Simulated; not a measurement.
**SnH(NHtBu)3 (C12H31N3Sn): single points with varied inputs**

How do the results and run time of SnH(NHtBu)3 (C12H31N3Sn) respond when the settings are drawn wide?

The runs use an electronic-structure code, Gaussian basis; the settings change from run to run.

## Step 1: The molecule

The geometry comes from an earlier relaxation with PBE-D4/def2-SVP; it is a stationary point, not always the lowest conformer. Sn takes a core potential in def2 sets; no spin-orbit term is included.

47 atoms, charge 0, spin multiplicity 1.

Atoms are counted from 1 here; the program's logs count them from 0.

Bond lengths: Sn1–H2 1.720 Å, Sn1–N3 2.080 Å, Sn1–N18 2.080 Å, Sn1–N33 2.080 Å, N3–C4 1.476 Å, N3–H8 1.029 Å, C4–C5 1.537 Å, C4–C6 1.541 Å, C4–C7 1.545 Å, C5–H9 1.108 Å, C5–H10 1.111 Å, C5–H11 1.108 Å, C6–H12 1.108 Å, C6–H13 1.109 Å, C6–H14 1.110 Å, C7–H15 1.110 Å, C7–H16 1.111 Å, C7–H17 1.110 Å and more. Angles: H2–Sn1–N3 110.0°, H2–Sn1–N18 110.0°, H2–Sn1–N33 110.0°, N3–Sn1–N18 108.9°, N3–Sn1–N33 108.9°, N18–Sn1–N33 109.0°, Sn1–N3–C4 123.0°, Sn1–N3–H8 109.2°, C4–N3–H8 110.0°, N3–C4–C5 108.7°, N3–C4–C6 107.2°, N3–C4–C7 112.2°, C5–C4–C6 109.5°, C5–C4–C7 109.3°, C6–C4–C7 109.8°, C4–C5–H9 110.9°, C4–C5–H10 111.2°, C4–C5–H11 110.7° and more.

Coordinates:

```
Sn   -0.0061   -0.0043    0.5167
H    -0.0115   -0.0142    2.2369
N     1.8920   -0.4766   -0.1908
C     3.0570    0.4145   -0.0213
C     3.1475    0.8335    1.4546
C     4.3104   -0.3955   -0.4050
C     2.9600    1.6770   -0.9065
H     1.8209   -0.7814   -1.1715
H     4.0604    1.4336    1.6389
H     2.2791    1.4612    1.7475
H     3.1719   -0.0569    2.1144
H     4.3938   -1.2998    0.2298
H     5.2341    0.2083   -0.2904
H     4.2540   -0.7268   -1.4634
H     2.0672    2.2747   -0.6282
H     2.8723    1.3952   -1.9772
H     3.8562    2.3245   -0.8029
N    -0.5373    1.8801   -0.1867
C    -1.8907    2.4468   -0.0235
C    -2.3019    2.3252    1.4524
C    -1.8122    3.9350   -0.4151
C    -2.9355    1.7290   -0.9069
H    -0.2316    1.9727   -1.1654
H    -3.2778    2.8181    1.6320
H    -2.4125    1.2614    1.7523
H    -1.5433    2.7946    2.1104
H    -1.0703    4.4611    0.2177
H    -2.7960    4.4357   -0.3040
H    -1.4961    4.0458   -1.4739
H    -3.0102    0.6586   -0.6231
H    -2.6451    1.7872   -1.9773
H    -3.9436    2.1842   -0.8081
N    -1.3633   -1.4052   -0.2060
C    -1.1668   -2.8614   -0.0629
C    -0.8318   -3.1729    1.4045
C    -2.4965   -3.5409   -0.4435
C    -0.0324   -3.3895   -0.9691
H    -1.6010   -1.1751   -1.1808
H    -0.7622   -4.2663    1.5694
H     0.1476   -2.7359    1.6940
H    -1.6095   -2.7636    2.0801
H    -3.3158   -3.1747    0.2064
H    -2.4300   -4.6442   -0.3476
H    -2.7676   -3.3102   -1.4954
H     0.9334   -2.9194   -0.6899
H    -0.2426   -3.1525   -2.0336
H     0.0830   -4.4909   -0.8877
```

## Step 2: B97M-V/def2-SVP

This run has multiplicity 3.

The input, in.yaml:

```yaml
crystal:
  periodic: [false, false, false]
  atoms:
    - {symbol: Sn, position_ang: [-0.006064, -0.004325, 0.516676]}
    - {symbol: H, position_ang: [-0.011540, -0.014171, 2.236881]}
    - {symbol: N, position_ang: [1.892033, -0.476612, -0.190788]}
    - {symbol: C, position_ang: [3.056983, 0.414461, -0.021344]}
    - {symbol: C, position_ang: [3.147514, 0.833508, 1.454569]}
    - {symbol: C, position_ang: [4.310447, -0.395501, -0.404969]}
    - {symbol: C, position_ang: [2.960024, 1.676976, -0.906491]}
    - {symbol: H, position_ang: [1.820860, -0.781412, -1.171511]}
    - {symbol: H, position_ang: [4.060421, 1.433627, 1.638906]}
    - {symbol: H, position_ang: [2.279109, 1.461208, 1.747530]}
    - {symbol: H, position_ang: [3.171906, -0.056857, 2.114357]}
    - {symbol: H, position_ang: [4.393814, -1.299786, 0.229787]}
    - {symbol: H, position_ang: [5.234120, 0.208261, -0.290426]}
    - {symbol: H, position_ang: [4.254030, -0.726837, -1.463380]}
    - {symbol: H, position_ang: [2.067220, 2.274741, -0.628228]}
    - {symbol: H, position_ang: [2.872338, 1.395228, -1.977236]}
    - {symbol: H, position_ang: [3.856171, 2.324509, -0.802927]}
    - {symbol: N, position_ang: [-0.537283, 1.880102, -0.186730]}
    - {symbol: C, position_ang: [-1.890670, 2.446774, -0.023518]}
    - {symbol: C, position_ang: [-2.301870, 2.325212, 1.452387]}
    - {symbol: C, position_ang: [-1.812216, 3.935005, -0.415101]}
    - {symbol: C, position_ang: [-2.935504, 1.729043, -0.906873]}
    - {symbol: H, position_ang: [-0.231615, 1.972700, -1.165361]}
    - {symbol: H, position_ang: [-3.277770, 2.818072, 1.631988]}
    - {symbol: H, position_ang: [-2.412498, 1.261398, 1.752256]}
    - {symbol: H, position_ang: [-1.543345, 2.794622, 2.110409]}
    - {symbol: H, position_ang: [-1.070282, 4.461086, 0.217736]}
    - {symbol: H, position_ang: [-2.795952, 4.435705, -0.303989]}
    - {symbol: H, position_ang: [-1.496081, 4.045834, -1.473864]}
    - {symbol: H, position_ang: [-3.010181, 0.658630, -0.623059]}
    - {symbol: H, position_ang: [-2.645127, 1.787156, -1.977302]}
    - {symbol: H, position_ang: [-3.943576, 2.184245, -0.808126]}
    - {symbol: N, position_ang: [-1.363265, -1.405204, -0.206033]}
    - {symbol: C, position_ang: [-1.166814, -2.861401, -0.062858]}
    - {symbol: C, position_ang: [-0.831826, -3.172891, 1.404474]}
    - {symbol: C, position_ang: [-2.496507, -3.540913, -0.443484]}
    - {symbol: C, position_ang: [-0.032407, -3.389512, -0.969101]}
    - {symbol: H, position_ang: [-1.600959, -1.175054, -1.180815]}
    - {symbol: H, position_ang: [-0.762195, -4.266282, 1.569386]}
    - {symbol: H, position_ang: [0.147639, -2.735854, 1.693980]}
    - {symbol: H, position_ang: [-1.609504, -2.763629, 2.080082]}
    - {symbol: H, position_ang: [-3.315776, -3.174746, 0.206401]}
    - {symbol: H, position_ang: [-2.429962, -4.644180, -0.347647]}
    - {symbol: H, position_ang: [-2.767629, -3.310165, -1.495377]}
    - {symbol: H, position_ang: [0.933419, -2.919378, -0.689933]}
    - {symbol: H, position_ang: [-0.242648, -3.152485, -2.033617]}
    - {symbol: H, position_ang: [0.083027, -4.490935, -0.887708]}
basis:
  gaussian: {orbitals: def2-SVP}
magnetization: {spin_polarized: true, initial_magnetization: 2}
hamiltonian: {xc: {name: B97M-V}}
scf: {omitted_lower_state_checks: [starts]}
```

Started as:

```sh
dft run in.yaml --threads 2 --pin off --events-out ev --progress --plain --max-ram 32768MiB --backend cuda --devices 0, --max-vram 18GiB
```

The log of the run, shortened:

```text
Functional definition: B97M-V
  name "B97M-V"
  cite "Mardirossian & Head-Gordon, J. Chem. Phys. 142, 074111 (2015) doi:10.1063/1.4907719"
  cite "Becke, J. Chem. Phys. 107, 8554 (1997) doi:10.1063/1.475007"
  cite "Vydrov & Van Voorhis, J. Chem. Phys. 133, 244103 (2010) doi:10.1063/1.3521275"
  # Of w^i u^j: cxij and so on, Table III.
[...]
  gx(w, u) = cx00 + cx01*u + cx02*u^2 + (cx10 + cx11*u)*w
  gss(w, u) = css00 + css02*u^2 + css10*w + (css32*w^3 + css42*w^4)*u^2
  gos(w, u) = cos00 + cos01*u + cos03*u^3 + cos10*w + cos32*w^3*u^2
[...]
      + integral(e_c_pw_mod_opposite_spin*gos(b97_w_opposite, b97_u_opposite)) + vv10(b, c)
[...]
4501 factors; their error is unknown
[...]
mean field -23234.40295086 eV, -853.8485596001 hartree, gradient 5.5e-6 eV, S^2 2.008141; 0 other end points of the search recorded, 0 dependent functions left out
reference -23234.40305506 eV, -853.8485634293 hartree; 74, 72 occupied and 317, 319 virtual orbitals, 4501 factors
Total energy: -23234.40305506 eV, -853.8485634293 hartree
Checks for a lower state left out: starts
```

Run time: 23 s. Hardware: 1 × H100 (card shared with other runs) with 2 threads of AMD EPYC 7R13, shared host; peak host memory 1.8 GiB.

⟨S²⟩ 2.008.

## Step 3: wB97/def2-SVP

Set apart from the defaults: atoms shaken by 0.03 Å.

The input, in.yaml:

```yaml
crystal:
  periodic: [false, false, false]
  atoms:
    - {symbol: Sn, position_ang: [-0.022134, -0.007699, 0.526708]}
    - {symbol: H, position_ang: [0.006807, 0.007563, 2.277173]}
    - {symbol: N, position_ang: [1.945575, -0.488847, -0.227445]}
    - {symbol: C, position_ang: [3.072442, 0.442023, 0.009073]}
    - {symbol: C, position_ang: [3.141965, 0.844789, 1.510212]}
    - {symbol: C, position_ang: [4.332686, -0.381941, -0.450390]}
    - {symbol: C, position_ang: [2.949587, 1.674861, -0.945133]}
    - {symbol: H, position_ang: [1.806452, -0.783683, -1.141066]}
    - {symbol: H, position_ang: [4.034799, 1.471939, 1.635789]}
    - {symbol: H, position_ang: [2.241026, 1.505535, 1.735337]}
    - {symbol: H, position_ang: [3.228422, -0.027419, 2.132160]}
    - {symbol: H, position_ang: [4.403521, -1.284569, 0.316585]}
    - {symbol: H, position_ang: [5.189711, 0.231812, -0.258352]}
    - {symbol: H, position_ang: [4.234766, -0.738718, -1.434948]}
    - {symbol: H, position_ang: [2.009065, 2.242594, -0.604176]}
    - {symbol: H, position_ang: [2.866851, 1.337220, -1.945886]}
    - {symbol: H, position_ang: [3.847713, 2.352408, -0.800829]}
    - {symbol: N, position_ang: [-0.577016, 1.900266, -0.223344]}
    - {symbol: C, position_ang: [-1.882029, 2.435220, -0.035891]}
    - {symbol: C, position_ang: [-2.285627, 2.332479, 1.454723]}
    - {symbol: C, position_ang: [-1.869641, 3.961216, -0.442430]}
    - {symbol: C, position_ang: [-2.943245, 1.744090, -0.900222]}
    - {symbol: H, position_ang: [-0.228838, 2.002158, -1.136905]}
    - {symbol: H, position_ang: [-3.225324, 2.816250, 1.628186]}
    - {symbol: H, position_ang: [-2.358368, 1.208778, 1.777042]}
    - {symbol: H, position_ang: [-1.494089, 2.858732, 2.092549]}
    - {symbol: H, position_ang: [-1.061833, 4.403362, 0.255146]}
    - {symbol: H, position_ang: [-2.761842, 4.418217, -0.334851]}
    - {symbol: H, position_ang: [-1.541695, 4.044012, -1.470522]}
    - {symbol: H, position_ang: [-3.018173, 0.646458, -0.669499]}
    - {symbol: H, position_ang: [-2.674681, 1.769166, -1.946455]}
    - {symbol: H, position_ang: [-3.925357, 2.196207, -0.797336]}
    - {symbol: N, position_ang: [-1.438714, -1.441291, -0.239949]}
    - {symbol: C, position_ang: [-1.145475, -2.885953, -0.081571]}
    - {symbol: C, position_ang: [-0.811958, -3.197654, 1.361247]}
    - {symbol: C, position_ang: [-2.526123, -3.588395, -0.445735]}
    - {symbol: C, position_ang: [-0.016551, -3.438560, -0.981595]}
    - {symbol: H, position_ang: [-1.563365, -1.208262, -1.155867]}
    - {symbol: H, position_ang: [-0.761746, -4.221699, 1.540747]}
    - {symbol: H, position_ang: [0.154153, -2.673608, 1.682428]}
    - {symbol: H, position_ang: [-1.569917, -2.752114, 2.066737]}
    - {symbol: H, position_ang: [-3.290645, -3.169510, 0.250039]}
    - {symbol: H, position_ang: [-2.483134, -4.642126, -0.387632]}
    - {symbol: H, position_ang: [-2.745528, -3.318059, -1.471772]}
    - {symbol: H, position_ang: [0.886242, -2.887317, -0.720613]}
    - {symbol: H, position_ang: [-0.210405, -3.139349, -2.056261]}
    - {symbol: H, position_ang: [0.056469, -4.506286, -0.937964]}
basis:
  gaussian: {orbitals: def2-SVP}
hamiltonian: {xc: {name: wB97}}
scf: {omitted_lower_state_checks: [starts]}
output: {forces: true}
```

Launched as before.

The log of the run:

```text
Functional definition: wB97
  name "wB97"
  cite "Chai & Head-Gordon, J. Chem. Phys. 128, 084106 (2008) doi:10.1063/1.2834918"
  cite "Becke, J. Chem. Phys. 107, 8554 (1997) doi:10.1063/1.475007"
  parameter omega = 0.4/bohr
  parameter cx1 = 1.13116
  parameter cx2 = -2.74915
  parameter cx3 = 12.0900
  parameter cx4 = -5.71642
  parameter css1 = -2.55352
  parameter css2 = 11.8926
  parameter css3 = -26.9452
  parameter css4 = 17.0927
  parameter cos1 = 3.99051
  parameter cos2 = -17.0066
  parameter cos3 = 1.07292
  parameter cos4 = 8.88211
  # The coefficients of nought are those of the uniform gas.
  exchange = spin_sum(e_x_unif_sr(omega)*poly(b97_u_x, 1, cx1, cx2, cx3, cx4)) + exact_x_lr(omega)
  correlation = spin_sum(e_c_pw_same_spin*poly(b97_u_same, 1, css1, css2, css3, css4))
      + integral(e_c_pw_opposite_spin*poly(b97_u_opposite, 1, cos1, cos2, cos3, cos4))
these checks for a lower state are left out or cut short: starts
4501 factors; their error is unknown
1444 factors; integrals over basis functions are off by at most 1.6e-5 eV
mean field evaluation 1: about -23221.3362 eV, gradient 7.9e1 eV
mean field evaluation 2: about -23227.2040 eV, gradient 6.6e1 eV
mean field evaluation 4: about -23236.4839 eV, gradient 3.2e0 eV
mean field evaluation 8: about -23236.5032 eV, gradient 2.3e-1 eV
mean field evaluation 16: about -23236.2952 eV, gradient 1.2e-3 eV
mean field -23236.29523604 eV, -853.9180997980 hartree, gradient 5.9e-5 eV, S^2 0.000000; 0 other end points of the search recorded, 0 dependent functions left out
the calculation of the forces begins
reference -23236.29521730 eV, -853.9180991094 hartree; 73, 73 occupied and 318, 318 virtual orbitals, 4501 factors
Total energy: -23236.29521730 eV, -853.9180991094 hartree
Atom 0 at    -0.022134    -0.007699     0.526708 Å, force     0.234357    -0.179531    -0.585946 eV/Å
Atom 1 at     0.006807     0.007563     2.277173 Å, force    -0.059298    -0.036028    -0.741695 eV/Å
Atom 2 at     1.945575    -0.488847    -0.227445 Å, force    -1.772195     1.386158     3.912848 eV/Å
Atom 3 at     3.072442     0.442023     0.009073 Å, force     0.167865    -1.023548    -1.641156 eV/Å
Atom 4 at     3.141965     0.844789     1.510212 Å, force    -0.682476     1.379760    -2.021705 eV/Å
Atom 5 at     4.332686    -0.381941    -0.450390 Å, force    -1.300660    -0.786194     4.815067 eV/Å
Atom 6 at     2.949587     1.674861    -0.945133 Å, force    -0.206312     1.199359     3.521328 eV/Å
Atom 7 at     1.806452    -0.783683    -1.141066 Å, force     0.186429    -0.591363    -2.619092 eV/Å
Atom 8 at     4.034799     1.471939     1.635789 Å, force     0.114835     0.101158     0.204156 eV/Å
Atom 9 at     2.241026     1.505535     1.735337 Å, force     0.836225    -0.811518     0.139315 eV/Å
Atom 10 at     3.228422    -0.027419     2.132160 Å, force    -0.204228    -0.703600     0.675179 eV/Å
Atom 11 at     4.403521    -1.284569     0.316585 Å, force    -0.033350     1.467120    -1.725478 eV/Å
Atom 12 at     5.189711     0.231812    -0.258352 Å, force     1.201410     0.506208    -0.335272 eV/Å
Atom 13 at     4.234766    -0.738718    -1.434948 Å, force    -0.008166    -0.530661    -1.799112 eV/Å
Atom 14 at     2.009065     2.242594    -0.604176 Å, force     1.094741    -0.447509    -0.740660 eV/Å
Atom 15 at     2.866851     1.337220    -1.945886 Å, force    -0.116037    -0.322019    -1.572099 eV/Å
Atom 16 at     3.847713     2.352408    -0.800829 Å, force    -0.785363    -0.461219    -0.377310 eV/Å
Atom 17 at    -0.577016     1.900266    -0.223344 Å, force     0.963171    -1.847198     2.159061 eV/Å
Atom 18 at    -1.882029     2.435220    -0.035891 Å, force    -1.652191     1.364757     0.004863 eV/Å
Atom 19 at    -2.285627     2.332479     1.454723 Å, force     2.021744    -1.449979     0.341078 eV/Å
Atom 20 at    -1.869641     3.961216    -0.442430 Å, force     5.097542    -2.651175     1.657587 eV/Å
Atom 21 at    -2.943245     1.744090    -0.900222 Å, force     0.194175    -1.326616     0.569072 eV/Å
Atom 22 at    -0.228838     2.002158    -1.136905 Å, force     0.500003     0.322904    -1.767349 eV/Å
Atom 23 at    -3.225324     2.816250     1.628186 Å, force    -1.078415     0.355640     0.222363 eV/Å
Atom 24 at    -2.358368     1.208778     1.777042 Å, force     0.021811     1.822611    -0.383001 eV/Å
Atom 25 at    -1.494089     2.858732     2.092549 Å, force    -0.844719    -0.708363    -0.607094 eV/Å
Atom 26 at    -1.061833     4.403362     0.255146 Å, force    -1.180487    -0.110480    -1.137841 eV/Å
Atom 27 at    -2.761842     4.418217    -0.334851 Å, force    -3.689897     1.845374     0.602042 eV/Å
Atom 28 at    -1.541695     4.044012    -1.470522 Å, force     0.285834     0.168176    -0.682912 eV/Å
Atom 29 at    -3.018173     0.646458    -0.669499 Å, force    -0.045105     0.600458     0.175509 eV/Å
Atom 30 at    -2.674681     1.769166    -1.946455 Å, force     0.285224     0.298492    -0.868986 eV/Å
Atom 31 at    -3.925357     2.196207    -0.797336 Å, force    -0.566292     0.216390     0.116379 eV/Å
Atom 32 at    -1.438714    -1.441291    -0.239949 Å, force     2.377494    -0.263709     4.297298 eV/Å
Atom 33 at    -1.145475    -2.885953    -0.081571 Å, force    -1.771973    -0.571347    -0.639975 eV/Å
Atom 34 at    -0.811958    -3.197654     1.361247 Å, force     0.264292     3.736506     1.012329 eV/Å
Atom 35 at    -2.526123    -3.588395    -0.445735 Å, force     1.165570     2.373383     0.931188 eV/Å
Atom 36 at    -0.016551    -3.438560    -0.981595 Å, force    -1.149998     2.316874    -1.152999 eV/Å
Atom 37 at    -1.563365    -1.208262    -1.155867 Å, force    -0.667417     0.721259    -3.711973 eV/Å
Atom 38 at    -0.761746    -4.221699     1.540747 Å, force     0.349962    -2.391399     0.415763 eV/Å
Atom 39 at     0.154153    -2.673608     1.682428 Å, force    -0.707205    -0.874235    -0.432991 eV/Å
Atom 40 at    -1.569917    -2.752114     2.066737 Å, force     0.231814    -0.401886    -0.601645 eV/Å
Atom 41 at    -3.290645    -3.169510     0.250039 Å, force     0.171719    -0.310186    -0.465565 eV/Å
Atom 42 at    -2.483134    -4.642126    -0.387632 Å, force     0.102148    -1.811429     0.250164 eV/Å
Atom 43 at    -2.745528    -3.318059    -1.471772 Å, force    -0.442699     0.175846    -0.610107 eV/Å
Atom 44 at     0.886242    -2.887317    -0.720613 Å, force     0.764078    -0.288631     0.277695 eV/Å
Atom 45 at    -0.210405    -3.139349    -2.056261 Å, force    -0.035239    -0.408444     0.705256 eV/Å
Atom 46 at     0.056469    -4.506286    -0.937964 Å, force     0.367278    -1.050166     0.216421 eV/Å
Dipole moment:     0.064646    -0.000449    -0.201562 e Å
Checks for a lower state left out: starts
```

Wall time 20 s (1 × H100 (card shared with other runs) with 2 threads of AMD EPYC 7R13, shared host); peak host memory 1.2 GiB.

Largest force 5.980 eV/Å, dipole 1.02 D.

(Part 1 of 2 ends here.)
